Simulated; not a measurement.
**C10H14O4: one molecule under many settings**

Aim: run C10H14O4 under a spread of inputs, and see what each costs and gives.

The runs use an electronic-structure code, Gaussian basis; the settings change from run to run.

### 1 The relaxed structure

An earlier PBE0-D4 in a triple-zeta def2 set relaxation fixed the geometry.

SMILES `C=C(C)C(=O)OC1(C)CCOC(=O)C1`, 28 atoms, charge 0, spin multiplicity 1.

Atoms are counted from 1 here; the program's logs count them from 0.

Bond lengths: C1–C2 1.330 Å, C1–H15 1.083 Å, C1–H16 1.084 Å, C2–C3 1.493 Å, C2–C4 1.492 Å, C3–H17 1.093 Å, C3–H18 1.090 Å, C3–H19 1.093 Å, C4–O5 1.204 Å, C4–O6 1.344 Å, O6–C7 1.451 Å, C7–C8 1.516 Å, C7–C9 1.539 Å, C7–C14 1.529 Å, C8–H20 1.088 Å, C8–H21 1.092 Å, C8–H22 1.093 Å, C9–C10 1.514 Å and more. Angles: C2–C1–H15 120.3°, C2–C1–H16 121.2°, H15–C1–H16 118.5°, C1–C2–C3 124.0°, C1–C2–C4 116.7°, C3–C2–C4 119.2°, C2–C3–H17 111.0°, C2–C3–H18 110.4°, C2–C3–H19 111.3°, H17–C3–H18 108.6°, H17–C3–H19 106.8°, H18–C3–H19 108.6°, C2–C4–O5 125.0°, C2–C4–O6 110.5°, O5–C4–O6 124.5°, C4–O6–C7 121.3°, O6–C7–C8 111.1°, O6–C7–C9 103.5° and more.

### 2 LC-wPBE/def2-TZVPP

Set apart from the defaults: finite nuclei.

Contents of in.yaml:

```yaml
crystal:
  periodic: [false, false, false]
  atoms:
    - {symbol: C, position_ang: [-3.663356, -0.714488, -0.981516]}
    - {symbol: C, position_ang: [-2.594728, -0.662777, -0.192106]}
    - {symbol: C, position_ang: [-2.496441, -1.353588, 1.128278]}
    - {symbol: C, position_ang: [-1.432037, 0.130104, -0.687194]}
    - {symbol: O, position_ang: [-1.369694, 0.665232, -1.763468]}
    - {symbol: O, position_ang: [-0.458847, 0.165706, 0.238619]}
    - {symbol: C, position_ang: [0.813271, 0.809066, -0.029393]}
    - {symbol: C, position_ang: [0.628783, 2.286686, -0.314478]}
    - {symbol: C, position_ang: [1.612703, 0.579575, 1.265432]}
    - {symbol: C, position_ang: [2.761982, -0.385337, 1.061997]}
    - {symbol: O, position_ang: [2.346931, -1.558484, 0.369732]}
    - {symbol: C, position_ang: [1.736291, -1.368298, -0.818267]}
    - {symbol: O, position_ang: [1.409068, -2.307578, -1.480745]}
    - {symbol: C, position_ang: [1.496087, 0.073175, -1.182593]}
    - {symbol: H, position_ang: [-3.665749, -0.197296, -1.933035]}
    - {symbol: H, position_ang: [-4.546270, -1.274150, -0.695663]}
    - {symbol: H, position_ang: [-1.660521, -2.057232, 1.139864]}
    - {symbol: H, position_ang: [-3.415335, -1.900580, 1.341156]}
    - {symbol: H, position_ang: [-2.319780, -0.640035, 1.936653]}
    - {symbol: H, position_ang: [0.079777, 2.448896, -1.239311]}
    - {symbol: H, position_ang: [1.609186, 2.762168, -0.392510]}
    - {symbol: H, position_ang: [0.088148, 2.758825, 0.509188]}
    - {symbol: H, position_ang: [0.930013, 0.187339, 2.020662]}
    - {symbol: H, position_ang: [2.008297, 1.525982, 1.641920]}
    - {symbol: H, position_ang: [3.160869, -0.732271, 2.014713]}
    - {symbol: H, position_ang: [3.584322, 0.086372, 0.512038]}
    - {symbol: H, position_ang: [2.457159, 0.559072, -1.380382]}
    - {symbol: H, position_ang: [0.899881, 0.113915, -2.089613]}
basis:
  gaussian: {orbitals: def2-TZVPP, nuclear_model: gaussian}
hamiltonian: {xc: {name: LC-wPBE}}
output: {forces: true}
```

Launch:

```sh
dft run in.yaml --threads 11 --pin off --events-out ev --progress --plain --max-ram 166912MiB --backend cuda --devices 0, --max-vram 75GiB
```

Log, shortened:

```text
Functional definition: LC-wPBE
  name "LC-wPBE"
  cite "Vydrov & Scuseria, J. Chem. Phys. 125, 234109 (2006) doi:10.1063/1.2409292"
  cite "Heyd & Scuseria, J. Chem. Phys. 120, 7274 (2004) doi:10.1063/1.1668634"
  cite "Ernzerhof & Perdew, J. Chem. Phys. 109, 3313 (1998) doi:10.1063/1.476928"
  cite "Perdew, Burke & Ernzerhof, Phys. Rev. Lett. 77, 3865 (1996) doi:10.1103/PhysRevLett.77.3865"
  parent pbe
[...]
3230 factors; their error is unknown
980 factors; integrals over basis functions are off by at most 2.0e-5 eV
[...]
mean field -18782.22549692 eV, -690.2340559622 hartree, gradient 7.7e-5 eV, S^2 0.000000; 0 other end points of the search recorded, 0 dependent functions left out
[...]
reference -18782.22549693 eV, -690.2340559626 hartree; 53, 53 occupied and 577, 577 virtual orbitals, 3230 factors
Total energy: -18782.22549693 eV, -690.2340559626 hartree
Atom 0 at    -3.663356    -0.714488    -0.981516 Å, force     0.313307     0.024872     0.221663 eV/Å
Atom 1 at    -2.594728    -0.662777    -0.192106 Å, force    -0.456783    -0.047194    -0.284669 eV/Å
Atom 2 at    -2.496441    -1.353588     1.128278 Å, force     0.032511    -0.051262     0.127792 eV/Å
Atom 3 at    -1.432037     0.130104    -0.687194 Å, force     0.088744     0.077262    -0.080101 eV/Å
Atom 4 at    -1.369694     0.665232    -1.763468 Å, force    -0.007568    -0.089526     0.197584 eV/Å
[...]
Atom 12 at     1.409068    -2.307578    -1.480745 Å, force     0.051993     0.110506     0.056369 eV/Å
Atom 13 at     1.496087     0.073175    -1.182593 Å, force     0.028241     0.096693     0.014050 eV/Å
Atom 14 at    -3.665749    -0.197296    -1.933035 Å, force     0.010010    -0.016628     0.038822 eV/Å
Atom 15 at    -4.546270    -1.274150    -0.695663 Å, force     0.040235     0.017965    -0.000954 eV/Å
Atom 16 at    -1.660521    -2.057232     1.139864 Å, force    -0.076413     0.049764    -0.014144 eV/Å
Atom 17 at    -3.415335    -1.900580     1.341156 Å, force     0.059543     0.038937    -0.021564 eV/Å
Atom 18 at    -2.319780    -0.640035     1.936653 Å, force    -0.029448    -0.050013    -0.072184 eV/Å
Atom 19 at     0.079777     2.448896    -1.239311 Å, force     0.039741    -0.008737     0.054469 eV/Å
Atom 20 at     1.609186     2.762168    -0.392510 Å, force    -0.066631    -0.034357     0.001813 eV/Å
Atom 21 at     0.088148     2.758825     0.509188 Å, force     0.037351    -0.036161    -0.055722 eV/Å
Atom 22 at     0.930013     0.187339     2.020662 Å, force     0.055900     0.027161    -0.061170 eV/Å
Atom 23 at     2.008297     1.525982     1.641920 Å, force    -0.023700    -0.071292    -0.029177 eV/Å
Atom 24 at     3.160869    -0.732271     2.014713 Å, force    -0.028198     0.028661    -0.055006 eV/Å
Atom 25 at     3.584322     0.086372     0.512038 Å, force    -0.060188    -0.045210     0.037691 eV/Å
Atom 26 at     2.457159     0.559072    -1.380382 Å, force    -0.079735    -0.050647     0.011340 eV/Å
Atom 27 at     0.899881     0.113915    -2.089613 Å, force     0.032480    -0.010980     0.052246 eV/Å
Dipole moment:     0.187952     0.743672     0.718950 e Å
```

Wall time 3 s (1 × H100 with 11 threads of AMD EPYC 7R13, shared host).

Largest force 0.540 eV/Å, dipole 5.05 D.

### 3 BHLYP/6-31G

This run has D3(BJ) with three-body dispersion, high accuracy.

Changes to in.yaml since step 2:

```diff
@@ -32,4 +32,5 @@
 basis:
-  gaussian: {orbitals: def2-TZVPP, nuclear_model: gaussian}
-hamiltonian: {xc: {name: LC-wPBE}}
+  gaussian: {orbitals: 6-31G}
+hamiltonian: {xc: {name: BHLYP}, dispersion: d3bjatm}
+accuracy: high
 output: {forces: true}
```

Launch:

```sh
dft run in.yaml --threads 11 --pin off --events-out ev --progress --plain --max-ram 166912MiB --backend cpu
```

Log, shortened:

```text
Functional definition: BHLYP
  name "BHLYP"
  cite "Becke, J. Chem. Phys. 98, 1372 (1993) doi:10.1063/1.464304"
  cite "Becke, Phys. Rev. A 38, 3098 (1988) doi:10.1103/PhysRevA.38.3098"
  cite "Lee, Yang & Parr, Phys. Rev. B 37, 785 (1988) doi:10.1103/PhysRevB.37.785"
[...]
4179 factors; integrals over basis functions are off by at most 1.7e-8 eV
[...]
mean field -18768.95316525 eV, -689.7463067697 hartree, gradient 5.4e-8 eV, S^2 0.000000; 0 other end points of the search recorded, 0 dependent functions left out
[...]
reference -18768.95320063 eV, -689.7463080696 hartree; 53, 53 occupied and 101, 101 virtual orbitals, 4179 factors
Total energy: -18770.01545573 eV, -689.7853452246 hartree
Atom 0 at    -3.663356    -0.714488    -0.981516 Å, force    -0.254335    -0.011302    -0.186806 eV/Å
[...]
Atom 18 at    -2.319780    -0.640035     1.936653 Å, force    -0.033726    -0.144346    -0.144154 eV/Å
Atom 19 at     0.079777     2.448896    -1.239311 Å, force     0.110421    -0.026435     0.195356 eV/Å
Atom 20 at     1.609186     2.762168    -0.392510 Å, force    -0.194679    -0.074162     0.001003 eV/Å
Atom 21 at     0.088148     2.758825     0.509188 Å, force     0.097278    -0.100204    -0.164132 eV/Å
Atom 22 at     0.930013     0.187339     2.020662 Å, force     0.114375     0.082929    -0.212510 eV/Å
Atom 23 at     2.008297     1.525982     1.641920 Å, force    -0.073007    -0.187806    -0.074201 eV/Å
Atom 24 at     3.160869    -0.732271     2.014713 Å, force    -0.113254     0.089199    -0.273216 eV/Å
Atom 25 at     3.584322     0.086372     0.512038 Å, force    -0.201486    -0.114065     0.135895 eV/Å
Atom 26 at     2.457159     0.559072    -1.380382 Å, force    -0.222853    -0.067503    -0.011808 eV/Å
Atom 27 at     0.899881     0.113915    -2.089613 Å, force     0.128813    -0.011796     0.202696 eV/Å
Dipole moment:     0.156437     0.870982     0.693398 e Å
```

Wall time 7.5 s (11 threads of AMD EPYC 7R13, shared host).

Largest force 2.409 eV/Å, dipole 5.40 D.

### 4 rPW86-PBE/aug-pcseg-2

Set apart from the defaults: atoms shaken by 0.08 Å, density fitting with cc-pVTZ-jkfit, D3(BJ) dispersion, high accuracy.

Contents of in.yaml:

```yaml
crystal:
  periodic: [false, false, false]
  atoms:
    - {symbol: C, position_ang: [-3.694509, -0.736004, -0.995501]}
    - {symbol: C, position_ang: [-2.609013, -0.660849, -0.206885]}
    - {symbol: C, position_ang: [-2.427851, -1.380104, 1.221533]}
    - {symbol: C, position_ang: [-1.477729, 0.160024, -0.613398]}
    - {symbol: O, position_ang: [-1.414757, 0.681314, -1.843264]}
    - {symbol: O, position_ang: [-0.453888, 0.200841, 0.305205]}
    - {symbol: C, position_ang: [0.827358, 0.751624, 0.003319]}
    - {symbol: C, position_ang: [0.641672, 2.273679, -0.241609]}
    - {symbol: C, position_ang: [1.554286, 0.449387, 1.158664]}
    - {symbol: C, position_ang: [2.781438, -0.354471, 0.941890]}
    - {symbol: O, position_ang: [2.320174, -1.589425, 0.498385]}
    - {symbol: C, position_ang: [1.648425, -1.237929, -0.851803]}
    - {symbol: O, position_ang: [1.526515, -2.188994, -1.448037]}
    - {symbol: C, position_ang: [1.537387, 0.032292, -1.287112]}
    - {symbol: H, position_ang: [-3.707793, -0.188172, -1.771170]}
    - {symbol: H, position_ang: [-4.593517, -1.251106, -0.717206]}
    - {symbol: H, position_ang: [-1.674902, -1.992757, 1.207451]}
    - {symbol: H, position_ang: [-3.335545, -1.889210, 1.273182]}
    - {symbol: H, position_ang: [-2.324871, -0.540594, 1.996010]}
    - {symbol: H, position_ang: [0.074701, 2.402223, -1.352143]}
    - {symbol: H, position_ang: [1.491650, 2.748327, -0.208968]}
    - {symbol: H, position_ang: [0.029034, 2.721801, 0.403442]}
    - {symbol: H, position_ang: [0.895069, 0.209933, 2.109226]}
    - {symbol: H, position_ang: [2.195630, 1.438297, 1.748133]}
    - {symbol: H, position_ang: [3.064921, -0.740717, 2.040565]}
    - {symbol: H, position_ang: [3.528266, -0.086823, 0.444896]}
    - {symbol: H, position_ang: [2.599629, 0.607914, -1.305338]}
    - {symbol: H, position_ang: [0.899119, 0.201935, -2.196617]}
basis:
  gaussian: {orbitals: aug-pcseg-2, fitting: {mean_field: cc-pVTZ-jkfit}}
hamiltonian: {xc: {name: rPW86-PBE}, dispersion: d3bj}
accuracy: high
output: {forces: true}
```

Launch:

```sh
dft run in.yaml --threads 11 --pin off --events-out ev --progress --plain --max-ram 166912MiB --backend cuda --devices 0, --max-vram 75GiB
```

Log, shortened:

```text
Functional definition: rPW86-PBE
  name "rPW86-PBE"
  cite "Murray, Lee & Langreth, J. Chem. Theory Comput. 5, 2754 (2009) doi:10.1021/ct900365q"
  cite "Perdew, Burke & Ernzerhof, Phys. Rev. Lett. 77, 3865 (1996) doi:10.1103/PhysRevLett.77.3865"
  parent pbe
[...]
1526 factors; integrals over basis functions are off by at most 7.9e-1 eV
[...]
mean field -18826.92865684 eV, -691.8768667882 hartree, gradient 6.2e-8 eV, S^2 0.000000; 0 other end points of the search recorded, 4 dependent functions left out
[...]
reference -18826.92868579 eV, -691.8768678524 hartree; 53, 53 occupied and 909, 909 virtual orbitals, 1526 factors
Total energy: -18827.79638055 eV, -691.9087550466 hartree
Atom 0 at    -3.694509    -0.736004    -0.995501 Å, force     0.537433    -3.070244     5.765444 eV/Å
Atom 1 at    -2.609013    -0.660849    -0.206885 Å, force     0.457282    -0.812959     2.283438 eV/Å
[...]
Atom 18 at    -2.324871    -0.540594     1.996010 Å, force    -0.148470    -1.380570    -0.814435 eV/Å
Atom 19 at     0.074701     2.402223    -1.352143 Å, force     1.653127    -0.179980     2.763198 eV/Å
Atom 20 at     1.491650     2.748327    -0.208968 Å, force     4.873076     2.460690    -0.196527 eV/Å
Atom 21 at     0.029034     2.721801     0.403442 Å, force    -2.679104     1.397911     2.961259 eV/Å
Atom 22 at     0.895069     0.209933     2.109226 Å, force     1.325254    -0.345745    -2.086909 eV/Å
Atom 23 at     2.195630     1.438297     1.748133 Å, force    -2.035454    -1.476121    -1.788979 eV/Å
Atom 24 at     3.064921    -0.740717     2.040565 Å, force     0.453186     1.619195    -1.807301 eV/Å
Atom 25 at     3.528266    -0.086823     0.444896 Å, force     6.252578     3.165142    -4.105124 eV/Å
Atom 26 at     2.599629     0.607914    -1.305338 Å, force    -2.272466    -1.275007    -0.381174 eV/Å
Atom 27 at     0.899119     0.201935    -2.196617 Å, force     0.865217    -0.328147     0.775804 eV/Å
Dipole moment:    -0.077646     0.590541     0.496778 e Å
```

Wall time 8.5 s (1 × H100 with 11 threads of AMD EPYC 7R13, shared host).

Largest force 12.328 eV/Å, dipole 3.73 D.

### 5 RPA/def2-SVP

Options: charge -1, multiplicity 2, atoms shaken by 0.03 Å.

Contents of in.yaml:

```yaml
crystal:
  periodic: [false, false, false]
  atoms:
    - {symbol: C, position_ang: [-3.705108, -0.678432, -0.992088]}
    - {symbol: C, position_ang: [-2.584298, -0.645172, -0.158542]}
    - {symbol: C, position_ang: [-2.490176, -1.353523, 1.144258]}
    - {symbol: C, position_ang: [-1.396804, 0.124910, -0.713449]}
    - {symbol: O, position_ang: [-1.343291, 0.704142, -1.822802]}
    - {symbol: O, position_ang: [-0.510091, 0.137295, 0.275815]}
    - {symbol: C, position_ang: [0.811682, 0.797328, -0.030159]}
    - {symbol: C, position_ang: [0.625087, 2.246075, -0.325297]}
    - {symbol: C, position_ang: [1.587865, 0.554085, 1.270316]}
    - {symbol: C, position_ang: [2.754281, -0.380210, 1.048874]}
    - {symbol: O, position_ang: [2.323268, -1.545573, 0.360420]}
    - {symbol: C, position_ang: [1.736375, -1.329458, -0.785518]}
    - {symbol: O, position_ang: [1.355672, -2.272610, -1.464260]}
    - {symbol: C, position_ang: [1.521722, 0.068464, -1.174952]}
    - {symbol: H, position_ang: [-3.685194, -0.211804, -1.922456]}
    - {symbol: H, position_ang: [-4.537640, -1.308371, -0.708312]}
    - {symbol: H, position_ang: [-1.628728, -2.043081, 1.238518]}
    - {symbol: H, position_ang: [-3.427067, -1.923984, 1.348853]}
    - {symbol: H, position_ang: [-2.350055, -0.604237, 1.937239]}
    - {symbol: H, position_ang: [0.082117, 2.478500, -1.187329]}
    - {symbol: H, position_ang: [1.605001, 2.785873, -0.405658]}
    - {symbol: H, position_ang: [0.131022, 2.757206, 0.518821]}
    - {symbol: H, position_ang: [0.936667, 0.173983, 2.021152]}
    - {symbol: H, position_ang: [2.037055, 1.531469, 1.605176]}
    - {symbol: H, position_ang: [3.128143, -0.748886, 1.989437]}
    - {symbol: H, position_ang: [3.581212, 0.064589, 0.504073]}
    - {symbol: H, position_ang: [2.424403, 0.522156, -1.384655]}
    - {symbol: H, position_ang: [0.890146, 0.074198, -2.067861]}
basis:
  gaussian: {orbitals: def2-SVP}
total_charge: -1
magnetization: {spin_polarized: true, initial_magnetization: 1}
hamiltonian: {xc: {name: HF}}
correlation: {method: rpa}
```

Launch:

```sh
dft run in.yaml --threads 11 --pin off --events-out ev --progress --plain --max-ram 166912MiB --backend cpu
```

Log:

```text
Functional definition: HF
  name "HF"
  cite "Fock, Z. Phys. 61, 126 (1930) doi:10.1007/BF01340294"
  parent pbe
  exchange = exact_x
  correlation = 0
2698 factors; integrals over basis functions are off by at most 1.5e-3 eV
mean field evaluation 1: about -18646.5429 eV, gradient 4.8e1 eV
mean field evaluation 2: about -18646.9222 eV, gradient 4.8e1 eV
mean field evaluation 4: about -18658.1824 eV, gradient 6.3e0 eV
mean field evaluation 8: about -18658.5477 eV, gradient 5.5e-1 eV
mean field evaluation 16: about -18658.5800 eV, gradient 8.1e-3 eV
mean field -18658.58003661 eV, -685.6901691056 hartree, gradient 2.0e-6 eV, S^2 0.840181; 1 other end points of the search recorded, 0 dependent functions left out
14 core orbitals not correlated: weight in the atoms' cores, before any rotation towards them, 1.000 or more for the frozen orbitals, at most 0.000 for the correlated occupied ones
reference -18658.58003661 eV, -685.6901691056 hartree; 40, 39 occupied and 212, 213 virtual orbitals, 2698 factors
Total energy: -18722.24520464 eV, -688.0298208769 hartree
```

Run time: 13 s. Hardware: 11 threads of AMD EPYC 7R13, shared host.

⟨S²⟩ 0.840.

### 6 r2SCAN/aug-cc-pVDZ

Options: charge +1, multiplicity 2, restricted open-shell orbitals, rVV10 dispersion.

Contents of in.yaml:

```yaml
crystal:
  periodic: [false, false, false]
  atoms:
    - {symbol: C, position_ang: [-3.663356, -0.714488, -0.981516]}
    - {symbol: C, position_ang: [-2.594728, -0.662777, -0.192106]}
    - {symbol: C, position_ang: [-2.496441, -1.353588, 1.128278]}
    - {symbol: C, position_ang: [-1.432037, 0.130104, -0.687194]}
    - {symbol: O, position_ang: [-1.369694, 0.665232, -1.763468]}
    - {symbol: O, position_ang: [-0.458847, 0.165706, 0.238619]}
    - {symbol: C, position_ang: [0.813271, 0.809066, -0.029393]}
    - {symbol: C, position_ang: [0.628783, 2.286686, -0.314478]}
    - {symbol: C, position_ang: [1.612703, 0.579575, 1.265432]}
    - {symbol: C, position_ang: [2.761982, -0.385337, 1.061997]}
    - {symbol: O, position_ang: [2.346931, -1.558484, 0.369732]}
    - {symbol: C, position_ang: [1.736291, -1.368298, -0.818267]}
    - {symbol: O, position_ang: [1.409068, -2.307578, -1.480745]}
    - {symbol: C, position_ang: [1.496087, 0.073175, -1.182593]}
    - {symbol: H, position_ang: [-3.665749, -0.197296, -1.933035]}
    - {symbol: H, position_ang: [-4.546270, -1.274150, -0.695663]}
    - {symbol: H, position_ang: [-1.660521, -2.057232, 1.139864]}
    - {symbol: H, position_ang: [-3.415335, -1.900580, 1.341156]}
    - {symbol: H, position_ang: [-2.319780, -0.640035, 1.936653]}
    - {symbol: H, position_ang: [0.079777, 2.448896, -1.239311]}
    - {symbol: H, position_ang: [1.609186, 2.762168, -0.392510]}
    - {symbol: H, position_ang: [0.088148, 2.758825, 0.509188]}
    - {symbol: H, position_ang: [0.930013, 0.187339, 2.020662]}
    - {symbol: H, position_ang: [2.008297, 1.525982, 1.641920]}
    - {symbol: H, position_ang: [3.160869, -0.732271, 2.014713]}
    - {symbol: H, position_ang: [3.584322, 0.086372, 0.512038]}
    - {symbol: H, position_ang: [2.457159, 0.559072, -1.380382]}
    - {symbol: H, position_ang: [0.899881, 0.113915, -2.089613]}
basis:
  gaussian: {orbitals: aug-cc-pVDZ}
total_charge: 1
magnetization: {spin_polarized: false, initial_magnetization: 1}
hamiltonian: {xc: {name: r2SCAN}, dispersion: rvv10}
```

Launch:

```sh
dft run in.yaml --threads 11 --pin off --events-out ev --progress --plain --max-ram 166912MiB --backend cuda --devices 0, --max-vram 75GiB
```

Log, shortened:

```text
Functional definition: r2SCAN+rVV10
  name "r2SCAN+rVV10"
  cite "Furness, Kaplan, Ning, Perdew & Sun, J. Phys. Chem. Lett. 11, 8208 (2020) doi:10.1021/acs.jpclett.0c02405"
  cite "Furness, Kaplan, Ning, Perdew & Sun, J. Phys. Chem. Lett. 11, 9248 (2020) doi:10.1021/acs.jpclett.0c03077"
  cite "Vydrov & Van Voorhis, J. Chem. Phys. 133, 244103 (2010) doi:10.1063/1.3521275"
  cite "Sabatini, Gorni & de Gironcoli, Phys. Rev. B 87, 041108(R) (2013) doi:10.1103/PhysRevB.87.041108"
  cite "Ning et al., Phys. Rev. B 106, 075422 (2022) doi:10.1103/PhysRevB.106.075422"
  parent "r2scan"
[...]
3868 factors; their error is unknown
[...]
mean field -18766.01216913 eV, -689.6382271554 hartree, gradient 1.5e-5 eV, S^2 0.750000; 14 other end points of the search recorded, 0 dependent functions left out
reference -18766.01222134 eV, -689.6382290743 hartree; 53, 52 occupied and 395, 396 virtual orbitals, 3868 factors
Total energy: -18766.01222134 eV, -689.6382290743 hartree
```

Run time: 22 s. Hardware: 1 × H100 with 11 threads of AMD EPYC 7R13, shared host.

### 7 HSE06/x2c-TZVPPall

This run has finite nuclei.

Changes to in.yaml since step 6:

```diff
@@ -32,5 +32,4 @@
 basis:
-  gaussian: {orbitals: aug-cc-pVDZ}
-total_charge: 1
-magnetization: {spin_polarized: false, initial_magnetization: 1}
-hamiltonian: {xc: {name: r2SCAN}, dispersion: rvv10}
+  gaussian: {orbitals: x2c-TZVPPall, nuclear_model: gaussian}
+hamiltonian: {xc: {name: HSE06}}
+output: {forces: true}
```

Launched as before.

Log, shortened:

```text
Functional definition: HSE06
  name "HSE06"
  cite "Heyd, Scuseria & Ernzerhof, J. Chem. Phys. 118, 8207 (2003) doi:10.1063/1.1564060"
  cite "Krukau, Vydrov, Izmaylov & Scuseria, J. Chem. Phys. 125, 224106 (2006) doi:10.1063/1.2404663"
  cite "Heyd & Scuseria, J. Chem. Phys. 120, 7274 (2004) doi:10.1063/1.1668634"
  cite "Ernzerhof & Perdew, J. Chem. Phys. 109, 3313 (1998) doi:10.1063/1.476928"
  cite "Perdew, Burke & Ernzerhof, Phys. Rev. Lett. 77, 3865 (1996) doi:10.1103/PhysRevLett.77.3865"
  parent pbe
[...]
  # The whole range is PBE's own exchange, as in plane waves. The composition of these papers is wPBEh.
[...]
3230 factors; their error is unknown
188 factors; integrals over basis functions are off by at most 2.4e-7 eV
[...]
Atom 18 at    -2.319780    -0.640035     1.936653 Å, force    -0.006229    -0.017762    -0.010379 eV/Å
Atom 19 at     0.079777     2.448896    -1.239311 Å, force     0.011240     0.003856     0.019295 eV/Å
Atom 20 at     1.609186     2.762168    -0.392510 Å, force    -0.019782    -0.002017     0.001682 eV/Å
Atom 21 at     0.088148     2.758825     0.509188 Å, force     0.011781    -0.000863    -0.016445 eV/Å
Atom 22 at     0.930013     0.187339     2.020662 Å, force     0.019510     0.010826    -0.012914 eV/Å
Atom 23 at     2.008297     1.525982     1.641920 Å, force    -0.008827    -0.020371    -0.004133 eV/Å
Atom 24 at     3.160869    -0.732271     2.014713 Å, force    -0.003821     0.004935    -0.019287 eV/Å
Atom 25 at     3.584322     0.086372     0.512038 Å, force    -0.014049    -0.013961     0.014808 eV/Å
Atom 26 at     2.457159     0.559072    -1.380382 Å, force    -0.014640    -0.009643     0.000320 eV/Å
Atom 27 at     0.899881     0.113915    -2.089613 Å, force     0.015610    -0.002540     0.014957 eV/Å
Dipole moment:     0.172947     0.711349     0.714739 e Å
```

Wall time 3.8 s (1 × H100 with 11 threads of AMD EPYC 7R13, shared host).

Largest force 0.053 eV/Å, dipole 4.91 D.

(Continued in part 2 of 2.)
